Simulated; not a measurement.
**C₂H₃BOS: one molecule under many settings**

How do the results and run time of C₂H₃BOS respond when the settings are drawn wide?

Program: an electronic-structure code, Gaussian basis. Level of theory: the settings change from run to run. These are calculated values, not measurements.

## 1. The geometry

An earlier PBE0-D4 in a triple-zeta def2 set relaxation fixed the geometry.

SMILES `BOC#CS`, 8 atoms, charge 0, spin multiplicity 1.

Atoms are counted from 1 here; the program's logs count them from 0.

Bond lengths: B1–O2 1.367 Å, B1–H6 1.190 Å, B1–H7 1.193 Å, O2–C3 1.297 Å, C3–C4 1.202 Å, C4–S5 1.680 Å, S5–H8 1.346 Å. Angles: O2–B1–H6 115.0°, O2–B1–H7 119.5°, H6–B1–H7 125.5°, B1–O2–C3 124.8°, O2–C3–C4 177.3°, C3–C4–S5 174.9°, C4–S5–H8 97.3°.

## 2. PBE/6-31++G**

Set apart from the defaults: coordinates scaled by 0.96, D3(BJ) with three-body dispersion, the search for lower states set to full.

The input, in.yaml:

```yaml
crystal:
  periodic: [false, false, false]
  atoms:
    - {symbol: B, position_ang: [0.366878, 1.861156, 0.415180]}
    - {symbol: O, position_ang: [0.992998, 0.813626, -0.068486]}
    - {symbol: C, position_ang: [0.477813, -0.308376, -0.232489]}
    - {symbol: C, position_ang: [0.048888, -1.365565, -0.403545]}
    - {symbol: S, position_ang: [-0.422629, -2.880769, -0.692839]}
    - {symbol: H, position_ang: [1.000218, 2.808694, 0.494604]}
    - {symbol: H, position_ang: [-0.733982, 1.770194, 0.718058]}
    - {symbol: H, position_ang: [-1.641768, -2.753775, -0.284050]}
basis:
  gaussian: {orbitals: "6-31++G**"}
hamiltonian: {xc: {name: PBE}, dispersion: d3bjatm}
scf: {lower_state_search: full}
```

On the command line:

```
$ dft run in.yaml --threads 2 --pin off --events-out ev --progress --plain --max-ram 4352MiB
```

Standard output:

```text
Functional definition: PBE
  name "PBE"
  cite "Perdew, Burke & Ernzerhof, Phys. Rev. Lett. 77, 3865 (1996) doi:10.1103/PhysRevLett.77.3865"
  parent pbe
  parameter kappa = 0.804
  parameter beta = 0.06672455060314922
  exchange = pbe_x(kappa = kappa, mu = beta*pi^2/3)
  correlation = pbe_c(beta = beta)
1136 factors; their error is unknown
mean field evaluation 1: about -15656.2400 eV, gradient 6.7e1 eV
mean field evaluation 2: about -15568.8455 eV, gradient 1.6e2 eV
mean field evaluation 4: about -15665.3381 eV, gradient 3.2e1 eV
mean field evaluation 8: about -15667.7688 eV, gradient 2.3e-1 eV
mean field evaluation 16: about -15667.6986 eV, gradient 3.4e-4 eV
mean field -15667.69857963 eV, -575.7773028539 hartree, gradient 4.6e-5 eV, S^2 0.000000; 0 other end points of the search recorded, 0 dependent functions left out
reference -15667.69866716 eV, -575.7773060706 hartree; 22, 22 occupied and 95, 95 virtual orbitals, 1136 factors
Total energy: -15667.85200629 eV, -575.7829411798 hartree
```

It took 2.9 s on 2 threads of Arm Neoverse V1, shared host.

## 3. RPA/6-31G*

This run has charge -1, multiplicity 2.

The input, in.yaml:

```yaml
crystal:
  periodic: [false, false, false]
  atoms:
    - {symbol: B, position_ang: [0.382164, 1.938704, 0.432479]}
    - {symbol: O, position_ang: [1.034373, 0.847527, -0.071339]}
    - {symbol: C, position_ang: [0.497722, -0.321225, -0.242176]}
    - {symbol: C, position_ang: [0.050925, -1.422464, -0.420359]}
    - {symbol: S, position_ang: [-0.440238, -3.000801, -0.721708]}
    - {symbol: H, position_ang: [1.041893, 2.925723, 0.515213]}
    - {symbol: H, position_ang: [-0.764564, 1.843952, 0.747977]}
    - {symbol: H, position_ang: [-1.710175, -2.868516, -0.295886]}
basis:
  gaussian: {orbitals: "6-31G*"}
total_charge: -1
magnetization: {spin_polarized: true, initial_magnetization: 1}
hamiltonian: {xc: {name: PBE0}}
correlation: {method: rpa}
```

Launched as before.

Standard output, shortened:

```text
Functional definition: PBE0
  name "PBE0"
  cite "Adamo & Barone, J. Chem. Phys. 110, 6158 (1999) doi:10.1063/1.478522"
  cite "Perdew, Burke & Ernzerhof, Phys. Rev. Lett. 77, 3865 (1996) doi:10.1103/PhysRevLett.77.3865"
  parent pbe
[...]
818 factors; integrals over basis functions are off by at most 7.7e-4 eV
[...]
mean field -15668.21022033 eV, -575.7961053028 hartree, gradient 8.8e-6 eV, S^2 0.754927; 5 other end points of the search recorded, 0 dependent functions left out
9 core orbitals not correlated: weight in the atoms' cores, before any rotation towards them, 1.000 or more for the frozen orbitals, at most 0.000 for the correlated occupied ones
reference -15629.60369442 eV, -574.3773416442 hartree; 14, 13 occupied and 62, 63 virtual orbitals, 818 factors
Total energy: -15653.79900243 eV, -575.2665028134 hartree
```

Wall time 9 s (2 threads of Arm Neoverse V1, shared host).

⟨S²⟩ 0.755.

## 4. B2GP-PLYP/def2-mTZVPP

Options: relativity set to none, high accuracy.

in.yaml, as its differences from that of step 3:

```diff
@@ -12,6 +12,4 @@
 basis:
-  gaussian: {orbitals: "6-31G*"}
-total_charge: -1
-magnetization: {spin_polarized: true, initial_magnetization: 1}
-hamiltonian: {xc: {name: PBE0}}
-correlation: {method: rpa}
+  gaussian: {orbitals: def2-mTZVPP}
+hamiltonian: {xc: {name: B2GP-PLYP}, pseudopotentials: {relativity: none}}
+accuracy: high
```

Launched as before.

Standard output, shortened:

```text
Functional definition: B2GP-PLYP
  name "B2GP-PLYP"
  cite "Karton, Tarnopolsky, Lamère, Schatz & Martin, J. Phys. Chem. A 112, 12868 (2008) doi:10.1021/jp801805p"
  cite "Becke, Phys. Rev. A 38, 3098 (1988) doi:10.1103/PhysRevA.38.3098"
  cite "Lee, Yang & Parr, Phys. Rev. B 37, 785 (1988) doi:10.1103/PhysRevB.37.785"
[...]
2436 factors; integrals over basis functions are off by at most 1.7e-8 eV
[...]
mean field -15662.70078840 eV, -575.5936374139 hartree, gradient 2.1e-8 eV, S^2 0.000000; 0 other end points of the search recorded, 0 dependent functions left out
9 core orbitals not correlated: weight in the atoms' cores, before any rotation towards them, 1.000 or more for the frozen orbitals, at most 0.000 for the correlated occupied ones
reference -15662.70080910 eV, -575.5936381746 hartree; 13, 13 occupied and 101, 101 virtual orbitals, 2436 factors
second order -21.93688908 eV of doubles, -0.00000000 eV of singles
Total energy: -15670.59808917 eV, -575.8838578642 hartree
```

Wall time 10 s (2 threads of Arm Neoverse V1, shared host); peak memory 0.46 GiB.

## 5. PBEsol/def2-mTZVPP

in.yaml, as its differences from that of step 4:

```diff
@@ -13,3 +13,2 @@
   gaussian: {orbitals: def2-mTZVPP}
-hamiltonian: {xc: {name: B2GP-PLYP}, pseudopotentials: {relativity: none}}
-accuracy: high
+hamiltonian: {xc: {name: PBEsol}}
```

The command is unchanged.

Standard output:

```text
Functional definition: PBEsol
  name "PBEsol"
  cite "Perdew et al., Phys. Rev. Lett. 100, 136406 (2008) doi:10.1103/PhysRevLett.100.136406"
  cite "Perdew, Burke & Ernzerhof, Phys. Rev. Lett. 77, 3865 (1996) doi:10.1103/PhysRevLett.77.3865"
  parent pbesol
  exchange = pbesol_x
  correlation = pbesol_c
1115 factors; their error is unknown
mean field evaluation 1: about -15625.1201 eV, gradient 6.2e1 eV
mean field evaluation 2: about -15579.4159 eV, gradient 1.4e2 eV
mean field evaluation 4: about -15632.5603 eV, gradient 2.6e1 eV
mean field evaluation 8: about -15634.1182 eV, gradient 1.7e-1 eV
mean field evaluation 16: about -15634.0960 eV, gradient 9.4e-5 eV
mean field -15634.09600151 eV, -574.5424308846 hartree, gradient 2.7e-5 eV, S^2 0.000000; 0 other end points of the search recorded, 0 dependent functions left out
reference -15634.09604593 eV, -574.5424325172 hartree; 22, 22 occupied and 101, 101 virtual orbitals, 1115 factors
Total energy: -15634.09604593 eV, -574.5424325172 hartree
```

It took 1.6 s on 2 threads of Arm Neoverse V1, shared host.

## 6. r2SCAN50/def2-SVP

Options: charge -1, multiplicity 2.

in.yaml, as its differences from that of step 5:

```diff
@@ -12,3 +12,5 @@
 basis:
-  gaussian: {orbitals: def2-mTZVPP}
-hamiltonian: {xc: {name: PBEsol}}
+  gaussian: {orbitals: def2-SVP}
+total_charge: -1
+magnetization: {spin_polarized: true, initial_magnetization: 1}
+hamiltonian: {xc: {name: r2SCAN50}}
```

Same command.

Standard output, shortened:

```text
Functional definition: r2SCAN50
  name "r2SCAN50"
  cite "Bursch, Neugebauer, Ehlert & Grimme, J. Chem. Phys. 156, 134105 (2022) doi:10.1063/5.0086040"
  cite "Furness, Kaplan, Ning, Perdew & Sun, J. Phys. Chem. Lett. 11, 8208 (2020) doi:10.1021/acs.jpclett.0c02405"
  cite "Furness, Kaplan, Ning, Perdew & Sun, J. Phys. Chem. Lett. 11, 9248 (2020) doi:10.1021/acs.jpclett.0c03077"
  parent r2scan
[...]
880 factors; integrals over basis functions are off by at most 1.2e-3 eV
[...]
mean field -15666.77100183 eV, -575.7432149983 hartree, gradient 2.0e-5 eV, S^2 0.756862; 0 other end points of the search recorded, 0 dependent functions left out
reference -15666.77100833 eV, -575.7432152374 hartree; 23, 22 occupied and 66, 67 virtual orbitals, 880 factors
Total energy: -15666.77100833 eV, -575.7432152374 hartree
```

Wall time 6 s (2 threads of Arm Neoverse V1, shared host); peak memory 0.25 GiB.

⟨S²⟩ 0.757.

## 7. BLYP/cc-pVTZ

This run has coordinates scaled by 0.92, a grid of angular degree 47, D4 dispersion, the search for lower states set to full.

The input, in.yaml:

```yaml
crystal:
  periodic: [false, false, false]
  atoms:
    - {symbol: B, position_ang: [0.351591, 1.783608, 0.397881]}
    - {symbol: O, position_ang: [0.951623, 0.779725, -0.065632]}
    - {symbol: C, position_ang: [0.457904, -0.295527, -0.222802]}
    - {symbol: C, position_ang: [0.046851, -1.308667, -0.386730]}
    - {symbol: S, position_ang: [-0.405019, -2.760737, -0.663971]}
    - {symbol: H, position_ang: [0.958542, 2.691665, 0.473996]}
    - {symbol: H, position_ang: [-0.703399, 1.696436, 0.688139]}
    - {symbol: H, position_ang: [-1.573361, -2.639035, -0.272215]}
basis:
  gaussian: {orbitals: cc-pVTZ, final_grid: {core_spheres: 20, valence_spheres: 16, degree: 47}}
hamiltonian: {xc: {name: BLYP}, dispersion: d4}
scf: {lower_state_search: full}
output: {forces: true}
```

Launched as before.

Standard output, shortened:

```text
Functional definition: BLYP
  name "BLYP"
  cite "Becke, Phys. Rev. A 38, 3098 (1988) doi:10.1103/PhysRevA.38.3098"
  cite "Lee, Yang & Parr, Phys. Rev. B 37, 785 (1988) doi:10.1103/PhysRevB.37.785"
[...]
1155 factors; their error is unknown
[...]
mean field -15677.86355794 eV, -576.1508589166 hartree, gradient 4.3e-5 eV, S^2 0.000000; 0 other end points of the search recorded, 0 dependent functions left out
[...]
reference -15677.86390918 eV, -576.1508718244 hartree; 22, 22 occupied and 174, 174 virtual orbitals, 1155 factors
Total energy: -15678.21838962 eV, -576.1638987405 hartree
Atom 0 at     0.351591     1.783608     0.397881 Å, force    -1.409499     3.750693     1.483717 eV/Å
Atom 1 at     0.951623     0.779725    -0.065632 Å, force     5.932476     2.289228    -1.123836 eV/Å
Atom 2 at     0.457904    -0.295527    -0.222802 Å, force     2.384319     5.038608     0.712080 eV/Å
Atom 3 at     0.046851    -1.308667    -0.386730 Å, force    -3.265062    -7.263470    -1.077524 eV/Å
Atom 4 at    -0.405019    -2.760737    -0.663971 Å, force     1.592596    -6.392684    -2.314083 eV/Å
Atom 5 at     0.958542     2.691665     0.473996 Å, force     1.451400     2.634302     0.313005 eV/Å
Atom 6 at    -0.703399     1.696436     0.688139 Å, force    -2.832319    -0.128570     0.809227 eV/Å
Atom 7 at    -1.573361    -2.639035    -0.272215 Å, force    -3.853911     0.071893     1.197413 eV/Å
Dipole moment:    -0.154615     0.025188     0.054370 e Å
```

Run time: 6 s. Hardware: 2 threads of Arm Neoverse V1, shared host.

Largest force 8.036 eV/Å, dipole 0.80 D.

## 8. r2SCAN/6-31G

Options: charge -1, multiplicity 2, restricted open-shell orbitals, D4 dispersion, high accuracy.

The input, in.yaml:

```yaml
crystal:
  periodic: [false, false, false]
  atoms:
    - {symbol: B, position_ang: [0.382164, 1.938704, 0.432479]}
    - {symbol: O, position_ang: [1.034373, 0.847527, -0.071339]}
    - {symbol: C, position_ang: [0.497722, -0.321225, -0.242176]}
    - {symbol: C, position_ang: [0.050925, -1.422464, -0.420359]}
    - {symbol: S, position_ang: [-0.440238, -3.000801, -0.721708]}
    - {symbol: H, position_ang: [1.041893, 2.925723, 0.515213]}
    - {symbol: H, position_ang: [-0.764564, 1.843952, 0.747977]}
    - {symbol: H, position_ang: [-1.710175, -2.868516, -0.295886]}
basis:
  gaussian: {orbitals: 6-31G}
total_charge: -1
magnetization: {spin_polarized: false, initial_magnetization: 1}
hamiltonian: {xc: {name: r2SCAN}, dispersion: d4}
accuracy: high
output: {forces: true}
```

Launched as before.

Standard output, shortened:

```text
Functional definition: r2SCAN
  name "r2SCAN"
  cite "Furness, Kaplan, Ning, Perdew & Sun, J. Phys. Chem. Lett. 11, 8208 (2020) doi:10.1021/acs.jpclett.0c02405"
  cite "Furness, Kaplan, Ning, Perdew & Sun, J. Phys. Chem. Lett. 11, 9248 (2020) doi:10.1021/acs.jpclett.0c03077"
  parent r2scan
[...]
1307 factors; integrals over basis functions are off by at most 4.0e-9 eV
[...]
mean field -15671.64383793 eV, -575.9222884223 hartree, gradient 2.9e-8 eV, S^2 0.750000; 5 other end points of the search recorded, 0 dependent functions left out
[...]
reference -15671.64383943 eV, -575.9222884772 hartree; 23, 22 occupied and 32, 33 virtual orbitals, 1307 factors
Total energy: -15671.68702174 eV, -575.9238753978 hartree
Atom 0 at     0.382164     1.938704     0.432479 Å, force    -2.021932     4.071876     1.666644 eV/Å
Atom 1 at     1.034373     0.847527    -0.071339 Å, force     1.870539    -4.265900    -1.574732 eV/Å
Atom 2 at     0.497722    -0.321225    -0.242176 Å, force     1.418525     2.440875     0.176617 eV/Å
Atom 3 at     0.050925    -1.422464    -0.420359 Å, force    -0.192313    -0.449247     0.005655 eV/Å
Atom 4 at    -0.440238    -3.000801    -0.721708 Å, force     0.433336    -2.010509    -0.872845 eV/Å
Atom 5 at     1.041893     2.925723     0.515213 Å, force     0.195170     0.354871     0.026965 eV/Å
Atom 6 at    -0.764564     1.843952     0.747977 Å, force    -0.385861    -0.012270     0.092552 eV/Å
Atom 7 at    -1.710175    -2.868516    -0.295886 Å, force    -1.317465    -0.129695     0.479143 eV/Å
Dipole moment:    -0.363557    -1.633015    -0.353634 e Å
```

It took 22 s on 2 threads of Arm Neoverse V1, shared host; peak memory 0.35 GiB.

Largest force 4.917 eV/Å.

## 9. SVWN5/ANO-RCC-VTZP

in.yaml, as its differences from that of step 8:

```diff
@@ -12,7 +12,4 @@
 basis:
-  gaussian: {orbitals: 6-31G}
-total_charge: -1
-magnetization: {spin_polarized: false, initial_magnetization: 1}
-hamiltonian: {xc: {name: r2SCAN}, dispersion: d4}
-accuracy: high
+  gaussian: {orbitals: ANO-RCC-VTZP}
+hamiltonian: {xc: {name: SVWN5}}
 output: {forces: true}
```

Same command.

Standard output, shortened:

```text
Functional definition: SVWN5
  name "SVWN5"
  cite "Dirac, Proc. Camb. Phil. Soc. 26, 376 (1930) doi:10.1017/S0305004100016108"
  cite "Slater, Phys. Rev. 81, 385 (1951) doi:10.1103/PhysRev.81.385"
  cite "Vosko, Wilk & Nusair, Can. J. Phys. 58, 1200 (1980) doi:10.1139/p80-159"
[...]
1403 factors; their error is unknown
[...]
mean field -15635.03139668 eV, -574.5768060231 hartree, gradient 6.4e-5 eV, S^2 0.000000; 0 other end points of the search recorded, 0 dependent functions left out
[...]
reference -15635.03145958 eV, -574.5768083346 hartree; 22, 22 occupied and 174, 174 virtual orbitals, 1403 factors
Total energy: -15635.03145958 eV, -574.5768083346 hartree
Relativity: scalar
Atom 0 at     0.382164     1.938704     0.432479 Å, force     0.211314    -0.237549    -0.130225 eV/Å
Atom 1 at     1.034373     0.847527    -0.071339 Å, force    -0.328571    -0.140106     0.058158 eV/Å
Atom 2 at     0.497722    -0.321225    -0.242176 Å, force     0.432681     0.983234     0.149189 eV/Å
Atom 3 at     0.050925    -1.422464    -0.420359 Å, force    -0.376619    -0.938270    -0.153193 eV/Å
Atom 4 at    -0.440238    -3.000801    -0.721708 Å, force     0.448002     0.210123    -0.076442 eV/Å
Atom 5 at     1.041893     2.925723     0.515213 Å, force     0.139631     0.140710    -0.001876 eV/Å
Atom 6 at    -0.764564     1.843952     0.747977 Å, force    -0.186691    -0.072548     0.035267 eV/Å
Atom 7 at    -1.710175    -2.868516    -0.295886 Å, force    -0.339745     0.054406     0.119122 eV/Å
Dipole moment:    -0.227424     0.004587     0.070265 e Å
```

It took 6 s on 2 threads of Arm Neoverse V1, shared host; peak memory 0.31 GiB.

Largest force 1.085 eV/Å, dipole 1.14 D.

## 10. revPBE0/6-31++G**

in.yaml, as its differences from that of step 9:

```diff
@@ -12,4 +12,4 @@
 basis:
-  gaussian: {orbitals: ANO-RCC-VTZP}
-hamiltonian: {xc: {name: SVWN5}}
+  gaussian: {orbitals: "6-31++G**"}
+hamiltonian: {xc: {name: revPBE0}}
 output: {forces: true}
```

Same command.

Standard output, shortened:

```text
Functional definition: revPBE0
  name "revPBE0"
  cite "Zhang & Yang, Phys. Rev. Lett. 80, 890 (1998) doi:10.1103/PhysRevLett.80.890"
  cite "Adamo & Barone, J. Chem. Phys. 110, 6158 (1999) doi:10.1063/1.478522"
  cite "Perdew, Burke & Ernzerhof, Phys. Rev. Lett. 77, 3865 (1996) doi:10.1103/PhysRevLett.77.3865"
[...]
1031 factors; integrals over basis functions are off by at most 1.3e-3 eV
[...]
mean field -15675.08634552 eV, -576.0487982429 hartree, gradient 4.3e-5 eV, S^2 0.000000; 0 other end points of the search recorded, 0 dependent functions left out
[...]
reference -15675.08642870 eV, -576.0488012995 hartree; 22, 22 occupied and 95, 95 virtual orbitals, 1031 factors
Total energy: -15675.08642870 eV, -576.0488012995 hartree
Atom 0 at     0.382164     1.938704     0.432479 Å, force    -0.129950     0.235868     0.105576 eV/Å
Atom 1 at     1.034373     0.847527    -0.071339 Å, force     0.378578     0.259278    -0.039512 eV/Å
Atom 2 at     0.497722    -0.321225    -0.242176 Å, force     0.153171     0.383761     0.062747 eV/Å
Atom 3 at     0.050925    -1.422464    -0.420359 Å, force    -0.212991    -0.460604    -0.066620 eV/Å
Atom 4 at    -0.440238    -3.000801    -0.721708 Å, force    -0.097434    -0.445464    -0.097539 eV/Å
Atom 5 at     1.041893     2.925723     0.515213 Å, force     0.023953     0.037219     0.003325 eV/Å
Atom 6 at    -0.764564     1.843952     0.747977 Å, force    -0.048629     0.009346     0.017239 eV/Å
Atom 7 at    -1.710175    -2.868516    -0.295886 Å, force    -0.066698    -0.019404     0.014786 eV/Å
Dipole moment:    -0.274462     0.116013     0.116197 e Å
```

It took 3.4 s on 2 threads of Arm Neoverse V1, shared host.

Largest force 0.512 eV/Å, dipole 1.54 D.

## 11. The runs in one table

```csv
level,charge,multiplicity,geometry,functions,energy (eV),time
PBE/6-31++G**,0,1,scaled,117,-15667.852,2.9 s
RPA/6-31G*,-1,2,relaxed,85,-15653.799,9 s
B2GP-PLYP/def2-mTZVPP,0,1,relaxed,123,-15670.598,10 s
PBEsol/def2-mTZVPP,0,1,relaxed,123,-15634.096,1.6 s
r2SCAN50/def2-SVP,-1,2,relaxed,89,-15666.771,6 s
BLYP/cc-pVTZ,0,1,scaled,196,-15678.218,6 s
r2SCAN/6-31G,-1,2,relaxed,55,-15671.687,22 s
SVWN5/ANO-RCC-VTZP,0,1,relaxed,196,-15635.031,6 s
revPBE0/6-31++G**,0,1,relaxed,117,-15675.086,3.4 s
```

## 12. Outcome

| quantity | value |
| --- | --- |
| runs | 9 |
| quickest | PBEsol/def2-mTZVPP, 1.6 s |
| slowest | r2SCAN/6-31G, 22 s |
| spread of total energies, same state and geometry | 41.0 eV |
| dipole, same state and geometry | 1.14 to 1.54 D |

Run time spans a factor of 13, from PBEsol/def2-mTZVPP to r2SCAN/6-31G. The jobs differ in tasks and options as well as level. Total energies at one charge and spin differ by 41 eV between levels, so only differences within one level mean anything. Some of these runs are scalar-relativistic and others not, which shifts the totals of all-electron atoms past neon by eV; core potentials, where a basis has them, take the core out of the total altogether. At the PBE0-D4/def2-TZVP geometry and in the same state, runs without warnings or point charges leave forces up to 1.08 eV/Å (SVWN5/ANO-RCC-VTZP), against 8.0 eV/Å where the atoms were moved.
